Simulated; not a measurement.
# AlHCl2: what a guessed cell relaxes into, part 2 of 2

Where does this trial cell of AlHCl2 go when cell and atoms are let free?

DFT PBE, scalar-relativistic, plane waves, PAW. Earlier steps stand in the parts before.

## 4. Coarse relaxation, continued

The end of the coarse run is made exact in the group found at a tolerance of 0.06 Å and reduced to its primitive cell.

Input file input.yaml:

```yaml
crystal:
  lattice:
    - [4.449958679, 0.0, 0.0]
    - [-2.2249793395, 3.8537772618, 0.0]
    - [0.0, 0.0, 3.5221598002]
  atoms:
    - { symbol: Al, position: [0.0, 0.0, 0.0] }
    - { symbol: H, position: [0.0, 0.0, 0.5] }
    - { symbol: Cl, position: [0.6666666667, 0.3333333333, 0.1997564927] }
    - { symbol: Cl, position: [0.3333333333, 0.6666666667, 0.8002435073] }
basis:
  ecutwfc: 420
kpoints:
  mp_grid: { grid: [6, 6, 6] }
hamiltonian:
  xc: pbe
scf:
  occupations: { method: gaussian, width: 0.1 }
  lower_state_search: "off"
output:
  forces: true
  stress: true
  eigenvalues: true
relax:
  adjacent_minimum: "off"
  f_tol: 0.04
  max_steps: 70
  cell: { stress_tol: 0.4 }
```

Command:

```console
$ dft run input.yaml --threads 1 --pin off --max-ram 2560MiB --backend cpu --events-out ev --progress --plain --runs-dir out
```

The program printed, cut to the lines that bear on the results:

```text
Warning: RAYON_NUM_THREADS=1 ignored (pool sized by the plan → 1); use --threads N
[...]
Pseudopotentials: kind: paw
Pseudopotential: Al, paw, valence charge 3, recommended cutoff 420 eV (normal), Al.paw
Pseudopotential: H, paw, valence charge 1, recommended cutoff 420 eV (normal), H.paw
Pseudopotential: Cl, paw, valence charge 7, recommended cutoff 420 eV (normal), Cl.paw
Functional definition: PBE
[...]
Crystal: 4 atoms, lattice volume = 60.402 Å³
Basis set: ecut = 420 eV, 1169 PW (Γ), exchange–correlation on 60×60×48 points (8 copies of the dense FFT grid, shifted against one another)
Bands: 13, of which v1, the nominal top of the filled ones, is band 9 counted from 1 (8 counted from 0)
Symmetry: 12 space group operations
Space group: P-3m1 (ITA 164), of the structure as read, at distance tolerance 3.9e-5 Å
k-points: 34 of 216
[...]
--- Stress (GPa, compression-positive) ---
        0.130428      -0.000000      -0.000000
       -0.000000       0.130428       0.000000
       -0.000000       0.000000       0.159938
  P = ⅓ Tr σ = 0.1403 GPa (1.403 kbar)
--- Band table (eV; the first three rows and the last of 34) ---
  k-point 0: bands = ["-10.7471", "-8.4118", "0.0500", "1.0003", "1.0003", "2.3719", "2.3719", "2.4894", "4.4217", "9.7599", "10.4924", "10.4924", "11.0158"]
[...]
--- Relaxed structure (1 steps of the walk, 1 accepted, 1 SCFs on fresh bases) ---
  F+E_penalty+E_count = -2714.36015431 eV   max|allowed force component| = 3.027e-2 eV/Å   (the final SCF, on the basis selected at the relaxed cell)
  cell:  # Å, volume = 60.4020 Å³
    - [4.449958678997088, 0.0, 0.0]
    - [-2.224979339498544, 3.853777261802521, 0.0]
    - [0.0, 0.0, 3.5221598002]
  atoms:
    - { symbol: Al, position: [0.0, 0.0, 0.0] }
    - { symbol: H, position: [0.0, 0.0, 0.5] }
    - { symbol: Cl, position: [0.6666666666666667, 0.3333333333333333, 0.1997564927] }
    - { symbol: Cl, position: [0.3333333333333333, 0.6666666666666667, 0.8002435073] }
```

It took 6.7 s on 1 thread of Intel Xeon at 2.70GHz, shared host; peak memory 0.35 GiB.

Step by step:

| step | E - E(step 1) (eV/cell) | largest force component (eV/Å) | pressure (GPa) | volume (Å³) |
| --- | --- | --- | --- | --- |
| 1 | 0.0000 | 0.0303 | 0.14 | 60.40 |
| 2 | 0.0000 | 0.0303 | 0.14 | 60.40 |

Step 1 is the start. Step 2 repeats the geometry before it on a plane-wave basis chosen anew for that cell, so its energy need not be comparable with the rows above.

|  | before | after | change |
| --- | --- | --- | --- |
| a (Å) | 4.450 | 4.450 | 0.0 % |
| b (Å) | 4.450 | 4.450 | 0.0 % |
| c (Å) | 3.522 | 3.522 | 0.0 % |
| volume (Å³/atom) | 15.10 | 15.10 | 0.0 % |
| shortest distance (Å) | 1.761 | 1.761 | 0.0 % |
| space group (0.01 Å) | P-3m1 | P-3m1 | same |

Forces and stress were held to the start's 12 operations: a distortion of lower symmetry was not tested.

## 5. Full relaxation

The end of the coarse run is made exact in the group found at a tolerance of 0.06 Å and reduced to its primitive cell.

Edit input.yaml of step 4 so:

```diff
@@ -13,3 +13,3 @@
 kpoints:
-  mp_grid: { grid: [6, 6, 6] }
+  mp_grid: { grid: [6, 6, 8] }
 hamiltonian:
@@ -17,4 +17,3 @@
 scf:
-  occupations: { method: gaussian, width: 0.1 }
-  lower_state_search: "off"
+  occupations: { method: gaussian, width: 0.02 }
 output:
@@ -23,6 +22,10 @@
   eigenvalues: true
+  write_density: true
+  write_potential: true
+  elf: true
+  volumetric_format: npy
 relax:
   adjacent_minimum: "off"
-  f_tol: 0.04
-  max_steps: 70
-  cell: { stress_tol: 0.4 }
+  f_tol: 0.01
+  max_steps: 80
+  cell: { stress_tol: 0.05 }
```

Command:

```console
$ dft run input.yaml --threads 1 --pin off --max-ram 2560MiB --backend cpu --events-out ev --progress --plain --runs-dir out
```

The program printed, cut to the lines that bear on the results:

```text
Warning: RAYON_NUM_THREADS=1 ignored (pool sized by the plan → 1); use --threads N
[...]
[... 5 set-up lines as earlier in the session ...]
[...]
Crystal: 4 atoms, lattice volume = 60.402 Å³
Basis set: ecut = 420 eV, 1169 PW (Γ), exchange–correlation on 60×60×48 points (8 copies of the dense FFT grid, shifted against one another)
Bands: 13, of which v1, the nominal top of the filled ones, is band 9 counted from 1 (8 counted from 0)
[... 2 set-up lines as earlier in the session ...]
k-points: 44 of 288
[...]
--- Band table (eV; the first three rows and the last of 44) ---
  k-point 0: bands = ["-10.7448", "-8.4258", "0.0522", "1.0075", "1.0075", "2.3679", "2.3679", "2.4551", "4.4318", "9.7096", "10.4677", "10.4677", "10.9918"]
[...]
--- Relaxed structure (3 steps of the walk, 3 accepted, 1 SCFs on fresh bases) ---
  F+E_penalty+E_count = -2714.36046069 eV   max|allowed force component| = 8.895e-5 eV/Å   (the final SCF, on the basis selected at the relaxed cell)
  cell:  # Å, volume = 60.4659 Å³
    - [4.4497584981431215, -6.989764775601699e-33, 6.291382873529128e-19]
    - [-2.2248792490715608, 3.8536039000976343, -3.145691436764544e-19]
    - [4.979654294184386e-19, 7.37656842273625e-33, 3.526202605225888]
  atoms:
    - { symbol: Al, position: [6.88425840012532e-35, 1.145263245915528e-35, 2.3182538441796384e-69] }
    - { symbol: H, position: [7.222237291452134e-35, -2.6028710134443745e-35, 0.5000000000000001] }
    - { symbol: Cl, position: [0.6666666666666667, 0.33333333333333337, 0.20190425458075334] }
    - { symbol: Cl, position: [0.33333333333333337, 0.6666666666666669, 0.7980957454192468] }
```

Wall time 15 s (1 thread of Intel Xeon at 2.70GHz, shared host); peak memory 0.37 GiB.

Relaxation path:

| step | energy from step 1 (eV/cell) | largest force component (eV/Å) | pressure (GPa) | volume (Å³) |
| --- | --- | --- | --- | --- |
| 1 | 0.0000 | 0.0303 | 0.14 | 60.40 |
| 2 | -0.0002 | 0.0177 | 0.03 | 60.37 |
| 3 | -0.0002 | 0.0001 | -0.01 | 60.47 |
| 4 | -0.0003 | 0.0001 | -0.01 | 60.47 |

Step 1 is the start. Step 4 repeats the geometry before it on a plane-wave basis chosen anew for that cell, so its energy need not be comparable with the rows above.

|  | before | after | change |
| --- | --- | --- | --- |
| a (Å) | 4.450 | 4.450 | 0.0 % |
| b (Å) | 4.450 | 4.450 | 0.0 % |
| c (Å) | 3.522 | 3.526 | +0.1 % |
| volume (Å³/atom) | 15.10 | 15.12 | +0.1 % |
| shortest distance (Å) | 1.761 | 1.763 | +0.1 % |
| space group (0.01 Å) | P-3m1 | P-3m1 | same |

The run keeps the 12 symmetry operations of the start, so it could not have lowered the symmetry.

Density in a lattice plane of the grid's cell (edges 4.45 and 3.53 Å, at 0.000 of the third edge), which holds Al and H.

Values in e/Å³, 10 rows by 12 columns:
```
0.08 0.09 0.13 0.13 0.14 0.16 0.17 0.16 0.14 0.13 0.13 0.09
0.22 0.20 0.15 0.12 0.12 0.15 0.17 0.15 0.12 0.12 0.15 0.20
0.44 0.32 0.16 0.09 0.09 0.12 0.14 0.12 0.09 0.09 0.16 0.32
0.94 0.52 0.19 0.08 0.07 0.08 0.09 0.08 0.07 0.08 0.19 0.52
1.99 0.77 0.21 0.07 0.05 0.07 0.07 0.07 0.05 0.07 0.21 0.77
0.94 0.52 0.19 0.08 0.07 0.08 0.09 0.08 0.07 0.08 0.19 0.52
0.44 0.32 0.16 0.09 0.09 0.12 0.14 0.12 0.09 0.09 0.16 0.32
0.22 0.20 0.15 0.12 0.12 0.15 0.17 0.15 0.12 0.12 0.15 0.20
0.08 0.09 0.13 0.13 0.14 0.16 0.17 0.16 0.14 0.13 0.13 0.09
0.05 0.06 0.11 0.14 0.14 0.15 0.16 0.15 0.14 0.14 0.11 0.06
```
Columns run along the first of these edges and rows up along the second, over one cell in 12 and 10 even steps from the bottom left corner. Atoms in the plane (fractional): Al at (0.00, 1.00), H at (0.00, 0.50).

ELF in the same plane.

Values, 10 rows by 12 columns:
```
0.04 0.04 0.21 0.25 0.18 0.15 0.15 0.15 0.18 0.25 0.21 0.04
0.65 0.56 0.32 0.20 0.21 0.27 0.29 0.27 0.21 0.20 0.32 0.56
0.98 0.92 0.46 0.13 0.15 0.26 0.31 0.26 0.15 0.13 0.46 0.92
0.99 0.98 0.66 0.10 0.06 0.10 0.13 0.10 0.06 0.10 0.66 0.99
0.99 1.00 0.78 0.10 0.03 0.04 0.04 0.04 0.03 0.10 0.78 1.00
0.99 0.99 0.66 0.10 0.06 0.10 0.13 0.10 0.06 0.10 0.66 0.98
0.98 0.92 0.46 0.13 0.15 0.26 0.31 0.26 0.15 0.13 0.46 0.92
0.65 0.56 0.32 0.20 0.21 0.27 0.29 0.27 0.21 0.20 0.32 0.56
0.04 0.04 0.21 0.25 0.18 0.15 0.15 0.15 0.18 0.25 0.21 0.04
0.22 0.03 0.17 0.25 0.15 0.10 0.08 0.10 0.15 0.25 0.17 0.03
```
Columns run along the first of these edges and rows up along the second, over one cell in 12 and 10 even steps from the bottom left corner. Atoms in the plane (fractional): Al at (0.00, 1.00), H at (0.00, 0.50).

Both are smooth fields of the valence electrons: close to the nuclei they are not physical.

Outside the cores ELF peaks at 1.00 at H; 0.90 beside Cl, off the lines to its neighbours, 0.9 Å from Cl; 0.89 in the shell around Cl, 0.8 Å from Cl.

## 6. Changing settings: eigensolver.kind davidson, mixing.algorithm msr1, mixing.beta 0.5, mixing.ndim 16

Input file input.yaml:

```yaml
crystal:
  lattice:
    - [4.4497584981, 0.0, 0.0]
    - [-2.2248792491, 3.8536039001, 0.0]
    - [0.0, 0.0, 3.5262026052]
  atoms:
    - { symbol: Al, position: [0.0, 0.0, 0.0] }
    - { symbol: H, position: [0.0, 0.0, 0.5] }
    - { symbol: Cl, position: [0.6666666667, 0.3333333333, 0.2019042546] }
    - { symbol: Cl, position: [0.3333333333, 0.6666666667, 0.7980957454] }
basis:
  ecutwfc: 420
kpoints:
  mp_grid: { grid: [6, 6, 8] }
hamiltonian:
  xc: pbe
scf:
  occupations: { method: gaussian, width: 0.02 }
  eigensolver: { kind: davidson }
  mixing: { algorithm: msr1, beta: 0.5, ndim: 16 }
output:
  forces: true
  eigenvalues: true
  stress: true
```

Command:

```console
$ dft run input.yaml --threads 1 --pin off --max-ram 2560MiB --backend cpu --events-out ev --progress --plain --runs-dir out
```

The program printed, cut to the lines that bear on the results:

```text
Warning: RAYON_NUM_THREADS=1 ignored (pool sized by the plan → 1); use --threads N
[...]
[... 5 set-up lines as earlier in the session ...]
[...]
Crystal: 4 atoms, lattice volume = 60.466 Å³
Basis set: ecut = 420 eV, 1169 PW (Γ), exchange–correlation on 60×60×48 points (8 copies of the dense FFT grid, shifted against one another)
Bands: 13, of which v1, the nominal top of the filled ones, is band 9 counted from 1 (8 counted from 0)
[... 2 set-up lines as earlier in the session ...]
k-points: 44 of 288
[...]
SCF iter   1: F=—  HF=-2714.361301 eV  |F-HF|=—  |Δ(HF+E_count)|=         —  Δρ=2.61e-3  dr2=4.83e-3  ethr=1.77e-3  ⟨swp⟩=10.2  Hψ=2829  notcnv=0
[...]
SCF iter   6: F=-2714.360461 eV  HF=-2714.360461 eV  |F-HF|=7.17e-10  |Δ(HF+E_count)|=   1.56e-7  Δρ=2.74e-6  dr2=4.21e-9  ethr=3.74e-10  ⟨swp⟩=3.3  Hψ=1308  notcnv=0
[...]
SCF converged after 6 iterations
Free energy (F): -2714.360461 eV
[...]
E sigma→0 (E₀):  -2714.360461 eV
Fermi energy:    5.230564 eV
[...]
--- Forces (eV/Å), atoms counted from 1 ---
  atom   1  Al    -0.00000000     0.00000000     0.00000000
  atom   2  H      0.00000000    -0.00000000     0.00000000
  atom   3  Cl    -0.00000000     0.00000000     0.00009969
  atom   4  Cl     0.00000000    -0.00000000    -0.00009969
[...]
--- Stress (GPa, compression-positive) ---
       -0.014843       0.000000       0.000000
        0.000000      -0.014843       0.000000
       -0.000000       0.000000      -0.011725
  P = ⅓ Tr σ = -0.0138 GPa (-0.138 kbar)
--- Band table (eV; the first three rows and the last of 44) ---
  k-point 0: bands = ["-10.7447", "-8.4258", "0.0522", "1.0075", "1.0075", "2.3679", "2.3679", "2.4551", "4.4319", "9.7096", "10.4677", "10.4677"]
[...]
```

Run time: 3 s. Hardware: 1 thread of Intel Xeon at 2.70GHz, shared host; peak memory 0.33 GiB.

```csv
run,ending,energy change,pressure (GPa),gap (eV),force (eV/Å),cycles,time
step 5,converged,0,0.0,0.89,0.00,-,15 s
variant,converged,0.0 meV/atom,0.0,0.89,0.00,6,3 s
```

The changed solver and mixing doesn't alter the result here (within 0.5 meV/atom).

## 7. What came out

This closing draws on all 2 parts. Changes of volume or cell count from the first structure of part 1.

| quantity | value |
| --- | --- |
| symmetry at the end (tolerance 0.02 Å) | space group P-3m1 (No. 164) |
| conventional cell | a = 4.450 Å, b = 4.450 Å, c = 3.526 Å, α = 90.00°, β = 90.00°, γ = 120.00° |
| volume | 15.12 Å³/atom |
| energy over the elements (uncorrected; H, N, O, F and Cl as molecules) | -0.52 eV/atom |
| gap on the mesh | 0.89 eV |

In words: The space group P-3m1 (No. 164) is kept, and the volume per atom shrinks by 19.1 % from the first guess. A negative formation energy is needed for stability but isn't enough; other structures and compounds were not set against it here. No finished test with a distortion of lower symmetry is shown, so the end may be a saddle point.
